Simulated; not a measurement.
**WCl+ (quintet): correlated methods under varied settings**

What do other methods and options give for WCl+ (quintet) at this geometry, and how long do they take?

The runs use an electronic-structure code, Gaussian basis; the settings change from run to run.

15 further runs of the same task are left out: 2 for a known fault of the program, 7 that didn't finish, 6 set aside as unsound or not needed. Runs told in other sessions of the task aren't counted.

## Step 1: What is computed

The geometry is a PBE0/def2-TZVP stationary point (not a proven minimum). No spin-orbit coupling is included. Elements past krypton take def2 core potentials.

2 atoms, charge 1, spin multiplicity 5.

Atoms are counted from 1 here; the program's logs count them from 0.

Bond lengths: W1–Cl2 2.156 Å.

Geometry (Å):

| atom | x (Å) | y (Å) | z (Å) |
| --- | --- | --- | --- |
| W1 | 0.00000 | 0.00000 | 0.00000 |
| Cl2 | 0.00000 | 0.00000 | 2.15620 |

## Step 2: MP2 on UHF/def2-SVP

File in.yaml:

```yaml
crystal:
  periodic: [false, false, false]
  atoms:
    - {symbol: W, position_ang: [0.000000, 0.000000, 0.000000]}
    - {symbol: Cl, position_ang: [0.000000, 0.000000, 2.156200]}
basis:
  gaussian: {orbitals: def2-SVP}
total_charge: 1
magnetization: {spin_polarized: true, initial_magnetization: 4}
correlation: {method: mp2, electrons: all}
accuracy: high
scf: {lower_state_search: full}
output: {forces: true}
```

Started as:

```
> dft run in.yaml --threads 1 --pin off --events-out ev --progress --plain --max-ram 2393MiB
```

The program printed, cut to the lines that bear on the results:

```text
Functional definition: HF
  name "HF"
  cite "Fock, Z. Phys. 61, 126 (1930) doi:10.1007/BF01340294"
  parent pbe
[...]
937 factors; integrals over basis functions are off by at most 3.9e-9 eV
[...]
mean field -14299.12650658 eV, -525.4832068207 hartree, gradient 2.4e-8 eV, S^2 6.035275; 25 other end points of the search recorded, 0 dependent functions left out
reference -14299.12650658 eV, -525.4832068207 hartree; 17, 13 occupied and 33, 37 virtual orbitals, 937 factors
second order -8.84991417 eV of doubles, -0.00000000 eV of singles
[...]
Total energy: -14307.97642075 eV, -525.8084351677 hartree
Atom 0 at     0.000000     0.000000     0.000000 Å, force    -0.000000     0.000000    -0.285160 eV/Å
Atom 1 at     0.000000     0.000000     2.156200 Å, force     0.000000    -0.000000     0.285160 eV/Å
Dipole moment:    -0.000000    -0.000000    -0.614773 e Å
```

It took 7.5 s on 1 thread of Arm Neoverse V1, shared host.

From the report: ⟨S²⟩ of the determinant 6.035 (pure quintet: 6.00).

## Step 3: CCSD on UHF/def2-SVP

File in.yaml:

```yaml
crystal:
  periodic: [false, false, false]
  atoms:
    - {symbol: W, position_ang: [0.000000, 0.000000, 0.000000]}
    - {symbol: Cl, position_ang: [0.000000, 0.000000, 2.156200]}
basis:
  gaussian: {orbitals: def2-SVP, point_charges: [{charge: 0.50, position_ang: [4.160, -0.877, -0.784]}]}
total_charge: 1
magnetization: {spin_polarized: true, initial_magnetization: 4}
correlation: {method: ccsd, electrons: outside_noble_gas, diis_vectors: 4}
```

Launched as before.

The program printed, cut to the lines that bear on the results:

```text
Functional definition: HF
  name "HF"
  cite "Fock, Z. Phys. 61, 126 (1930) doi:10.1007/BF01340294"
  parent pbe
[...]
475 factors; integrals over basis functions are off by at most 1.3e-3 eV
[...]
mean field -14297.48262954 eV, -525.4227954536 hartree, gradient 2.5e-7 eV, S^2 6.038142; 22 other end points of the search recorded, 0 dependent functions left out
determinant -14297.48262954 eV, -525.4227954536 hartree, with singles and doubles -14303.37844295 eV, -525.6394626002 hartree
determinant -14297.43614395 eV, -525.4210871398 hartree, with singles and doubles -14303.33253986 eV, -525.6377756930 hartree
determinant -14296.82143356 eV, -525.3984969496 hartree, with singles and doubles -14302.52846890 eV, -525.6082266301 hartree
determinant -14296.77457571 eV, -525.3967749553 hartree, with singles and doubles -14302.50038892 eV, -525.6071947099 hartree
[...]
determinant -14294.39472281 eV, -525.3093169744 hartree, with singles and doubles -14300.21475718 eV, -525.5231992928 hartree
determinant -14294.36460755 eV, -525.3082102592 hartree, with singles and doubles -14300.18109152 eV, -525.5219621026 hartree
determinant -14297.48262954 eV, -525.4227954536 hartree, with singles and doubles -14303.38195973 eV, -525.6395918397 hartree
determinant -14297.43614395 eV, -525.4210871398 hartree, with singles and doubles -14303.33611801 eV, -525.6379071873 hartree
9 core orbitals not correlated: weight in the atoms' cores, before any rotation towards them, 0.996 or more for the frozen orbitals, at most 0.003 for the correlated occupied ones
reference -14297.48262954 eV, -525.4227954536 hartree; 8, 4 occupied and 33, 37 virtual orbitals, 475 factors
second order -5.41056002 eV of doubles, -0.00000000 eV of singles
cycle   1  -5.89932738 eV  change    2.8e-6 eV  update   3.7e-6
Total energy: -14303.38195692 eV, -525.6395917361 hartree
```

It took 14 s on 1 thread of Arm Neoverse V1, shared host.

From the report: ⟨S²⟩ of the determinant 6.038 (pure quintet: 6.00); correlation -5.8993 eV; T1 0.030; largest double amplitude 0.04.

## Step 4: NEVPT2(8,6)/def2-SVP

File in.yaml:

```yaml
crystal:
  periodic: [false, false, false]
  atoms:
    - {symbol: W, position_ang: [0.000000, 0.000000, 0.000000]}
    - {symbol: Cl, position_ang: [0.000000, 0.000000, 2.156200]}
basis:
  gaussian: {orbitals: def2-SVP}
total_charge: 1
magnetization: {spin_polarized: false, initial_magnetization: 4}
correlation: {method: sc_nevpt2, electrons: outside_noble_gas, active_space: {window: {electrons: 8, orbitals: 6}}}
```

The command is unchanged.

The program printed, cut to the lines that bear on the results:

```text
Functional definition: HF
  name "HF"
  cite "Fock, Z. Phys. 61, 126 (1930) doi:10.1007/BF01340294"
  parent pbe
[...]
475 factors; integrals over basis functions are off by at most 1.3e-3 eV
[...]
mean field -14298.92717167 eV, -525.4758813978 hartree, gradient 4.3e-6 eV, S^2 6.000000; 18 other end points of the search recorded, 0 dependent functions left out
reference -14298.92717167 eV, -525.4758813978 hartree; 17, 13 occupied and 33, 37 virtual orbitals, 475 factors
state -14298.92971421 eV, -525.4759748347 hartree
state -14298.92971421 eV, -525.4759748347 hartree; corrected -14304.02625518 eV, -525.6632692605 hartree
WARN: 2 active orbitals are nearly empty or full. The corrections depend on them more than the energy does, and are more stable in an active space without them
Total energy: -14304.02625518 eV, -525.6632692605 hartree
```

It took 11 s on 1 thread of Arm Neoverse V1, shared host.

From the report: 8 determinants; active occupations 2.00, 2.00, 1.00, 1.00, 1.00, 1.00. The report marks this result as in doubt.

## Step 5: CASSCF(10,7)/def2-SVP

File in.yaml:

```yaml
crystal:
  periodic: [false, false, false]
  atoms:
    - {symbol: W, position_ang: [0.000000, 0.000000, 0.000000]}
    - {symbol: Cl, position_ang: [0.000000, 0.000000, 2.156200]}
basis:
  gaussian: {orbitals: def2-SVP, fitting: {mean_field: def2-universal-jkfit}}
total_charge: 1
magnetization: {spin_polarized: false, initial_magnetization: 4}
correlation: {active_space: {window: {electrons: 10, orbitals: 7}, states: [{multiplicity: 5, weights: [1, 1, 0.5, 1]}]}}
output: {forces: true}
```

The command is unchanged.

The program printed, cut to the lines that bear on the results:

```text
Functional definition: HF
  name "HF"
  cite "Fock, Z. Phys. 61, 126 (1930) doi:10.1007/BF01340294"
  parent pbe
[...]
355 factors; integrals over basis functions are off by at most 3.0e-2 eV
[...]
mean field -14298.92617768 eV, -525.4758448693 hartree, gradient 1.4e-6 eV, S^2 6.000000; 18 other end points of the search recorded, 0 dependent functions left out
reference -14298.92617768 eV, -525.4758448693 hartree; 17, 13 occupied and 33, 37 virtual orbitals, 355 factors
state -14297.30849784 eV, -525.4163962317 hartree
state -14293.66995175 eV, -525.2826821292 hartree
state -14293.65728883 eV, -525.2822167755 hartree
state -14292.87477297 eV, -525.2534598480 hartree
[...]
Total energy: -14294.48053342 eV, -525.3124704562 hartree
Atom 0 at     0.000000     0.000000     0.000000 Å, force     0.000000    -0.000000    -6.083556 eV/Å
Atom 1 at     0.000000     0.000000     2.156200 Å, force    -0.000000     0.000000     6.083556 eV/Å
Dipole moment:    -0.002400     0.003345    -0.152086 e Å
```

Wall time 12 s (1 thread of Arm Neoverse V1, shared host).

From the report: 35 determinants; active occupations (of the averaged states) 2.00, 1.84, 1.43, 1.42, 1.29, 1.01, 1.01.

## Step 6: CCSD on ROHF/def2-mTZVP

File in.yaml:

```yaml
crystal:
  periodic: [false, false, false]
  atoms:
    - {symbol: W, position_ang: [0.000000, 0.000000, 0.000000]}
    - {symbol: Cl, position_ang: [0.000000, 0.000000, 2.156200]}
basis:
  gaussian: {orbitals: def2-mTZVP}
total_charge: 1
magnetization: {spin_polarized: false, initial_magnetization: 4}
correlation: {method: ccsd, electrons: valence}
```

The command is unchanged.

The program printed, cut to the lines that bear on the results:

```text
Functional definition: HF
  name "HF"
  cite "Fock, Z. Phys. 61, 126 (1930) doi:10.1007/BF01340294"
  parent pbe
[...]
595 factors; integrals over basis functions are off by at most 2.8e-4 eV
[...]
mean field -14302.68363171 eV, -525.6139287583 hartree, gradient 2.8e-6 eV, S^2 6.000000; 20 other end points of the search recorded, 0 dependent functions left out
[...]
determinant -14302.68363171 eV, -525.6139287583 hartree, with singles and doubles -14311.42555109 eV, -525.9351883701 hartree
determinant -14302.04813603 eV, -525.5905747227 hartree, with singles and doubles -14310.69852521 eV, -525.9084706616 hartree
determinant -14302.03726930 eV, -525.5901753778 hartree, with singles and doubles -14310.24221595 eV, -525.8917016055 hartree
determinant -14300.91097492 eV, -525.5487848228 hartree, with singles and doubles -14309.88568277 eV, -525.8785992528 hartree
determinant -14300.14942324 eV, -525.5207983146 hartree, with singles and doubles -14308.80955251 eV, -525.8390521954 hartree
determinant -14299.92171297 eV, -525.5124301167 hartree, with singles and doubles -14308.85212009 eV, -525.8406165250 hartree
determinant -14299.20010653 eV, -525.4859115690 hartree, with singles and doubles -14307.53775583 eV, -525.7923145292 hartree
5 core orbitals not correlated: weight in the atoms' cores, before any rotation towards them, 1.000 or more for the frozen orbitals, at most 0.000 for the correlated occupied ones
reference -14302.68363171 eV, -525.6139287583 hartree; 12, 8 occupied and 41, 45 virtual orbitals, 595 factors
second order -8.14671694 eV of doubles, -0.11262535 eV of singles
cycle   1  -8.75116883 eV  change   -2.7e-1 eV  update   2.1e-2
[...]
cycle  10  -8.77250230 eV  change   -1.1e-5 eV  update   1.5e-5
Total energy: -14311.45613401 eV, -525.9363122715 hartree
```

Wall time 18 s (1 thread of Arm Neoverse V1, shared host).

From the report: correlation -8.7725 eV; T1 0.031; largest double amplitude 0.04.

## Step 7: CCSD on ROHF/def2-SVP

File in.yaml:

```yaml
crystal:
  periodic: [false, false, false]
  atoms:
    - {symbol: W, position_ang: [0.000000, 0.000000, 0.000000]}
    - {symbol: Cl, position_ang: [0.000000, 0.000000, 2.156200]}
basis:
  gaussian: {orbitals: def2-SVP}
total_charge: 1
magnetization: {spin_polarized: false, initial_magnetization: 4}
correlation: {method: ccsd, electrons: outside_noble_gas, diis_vectors: 4}
accuracy: high
output: {forces: true}
```

The command is unchanged.

The program printed, cut to the lines that bear on the results:

```text
Functional definition: HF
  name "HF"
  cite "Fock, Z. Phys. 61, 126 (1930) doi:10.1007/BF01340294"
  parent pbe
[...]
937 factors; integrals over basis functions are off by at most 3.9e-9 eV
[...]
mean field -14298.92725638 eV, -525.4758845111 hartree, gradient 3.6e-8 eV, S^2 6.000000; 24 other end points of the search recorded, 0 dependent functions left out
[...]
determinant -14298.92725638 eV, -525.4758845111 hartree, with singles and doubles -14304.89146477 eV, -525.6950651265 hartree
determinant -14298.29062384 eV, -525.4524886965 hartree, with singles and doubles -14303.99144370 eV, -525.6619899623 hartree
determinant -14298.29009815 eV, -525.4524693779 hartree, with singles and doubles -14303.97452257 eV, -525.6613681224 hartree
determinant -14298.26984074 eV, -525.4517249319 hartree, with singles and doubles -14304.07419965 eV, -525.6650311875 hartree
[...]
determinant -14296.12440970 eV, -525.3728817954 hartree, with singles and doubles -14301.90826134 eV, -525.5854344226 hartree
determinant -14295.87943552 eV, -525.3638791604 hartree, with singles and doubles -14301.75969865 eV, -525.5799748446 hartree
9 core orbitals not correlated: weight in the atoms' cores, before any rotation towards them, 0.996 or more for the frozen orbitals, at most 0.003 for the correlated occupied ones
reference -14298.92725638 eV, -525.4758845111 hartree; 8, 4 occupied and 33, 37 virtual orbitals, 937 factors
second order -5.39780811 eV of doubles, -0.03727863 eV of singles
cycle   1  -5.96648525 eV  change   -2.3e-3 eV  update   2.1e-3
[...]
cycle  25  -5.96852853 eV  change    1.1e-9 eV  update   1.3e-9
[...]
Total energy: -14304.89578491 eV, -525.6952238890 hartree
Atom 0 at     0.000000     0.000000     0.000000 Å, force     0.000000    -0.000000    -1.004385 eV/Å
Atom 1 at     0.000000     0.000000     2.156200 Å, force    -0.000000     0.000000     1.004385 eV/Å
Dipole moment:     0.000000    -0.000000    -0.689676 e Å
```

It took 25 s on 1 thread of Arm Neoverse V1, shared host.

From the report: correlation -5.9685 eV; T1 0.039; largest double amplitude 0.04.

## Step 8: CISD/def2-SVPD

File in.yaml:

```yaml
crystal:
  periodic: [false, false, false]
  atoms:
    - {symbol: W, position_ang: [0.000000, 0.000000, 0.000000]}
    - {symbol: Cl, position_ang: [0.000000, 0.000000, 2.156200]}
basis:
  gaussian: {orbitals: def2-SVPD}
total_charge: 1
magnetization: {spin_polarized: false, initial_magnetization: 4}
correlation: {active_space: {ras: {orbitals: [8, 4, 45], electrons: 20, max_holes: 2, max_particles: 2}, fixed_orbitals: true}}
```

The command is unchanged.

The program printed, cut to the lines that bear on the results:

```text
Functional definition: HF
  name "HF"
  cite "Fock, Z. Phys. 61, 126 (1930) doi:10.1007/BF01340294"
  parent pbe
[...]
565 factors; integrals over basis functions are off by at most 1.0e-3 eV
[...]
mean field -14299.13082319 eV, -525.4833654534 hartree, gradient 1.8e-6 eV, S^2 6.000000; 18 other end points of the search recorded, 0 dependent functions left out
reference -14299.13082319 eV, -525.4833654534 hartree; 17, 13 occupied and 45, 49 virtual orbitals, 565 factors
state -14307.79069627 eV, -525.8016099191 hartree
Total energy: -14307.79069627 eV, -525.8016099191 hartree
```

Wall time 4.8 min (1 thread of Arm Neoverse V1, shared host); peak memory 0.37 GiB.

From the report: 868,675 determinants.

## Step 9: The runs in one table

 † marks a result that the program doubts.

| level | correlated | functions | energy (eV) | time |
| --- | --- | --- | --- | --- |
| MP2 on UHF/def2-SVP | all | 50 | -14307.9764 | 7.5 s |
| CCSD on UHF/def2-SVP (beside a point charge) | outside noble gas | 50 | -14303.3820 | 14 s |
| NEVPT2(8,6)/def2-SVP † | outside noble gas | 50 | -14304.0263 | 11 s |
| CASSCF(10,7)/def2-SVP (mean of several states) |  | 50 | -14294.4805 | 12 s |
| CCSD on ROHF/def2-mTZVP | valence | 58 | -14311.4561 | 18 s |
| CCSD on ROHF/def2-SVP | outside noble gas | 50 | -14304.8958 | 25 s |
| CISD/def2-SVPD | valence | 62 | -14307.7907 | 4.8 min |

## Step 10: Results

| quantity | value |
| --- | --- |
| runs | 7 |
| quickest | MP2 on UHF/def2-SVP, 7.5 s |
| slowest | CISD/def2-SVPD, 4.8 min |

**Reading.** Total energies in different bases, with other cores or another treatment of relativity can't be set against each other. CISD/def2-SVPD took 38 times as long as MP2 on UHF/def2-SVP; the jobs differ in more than the method.
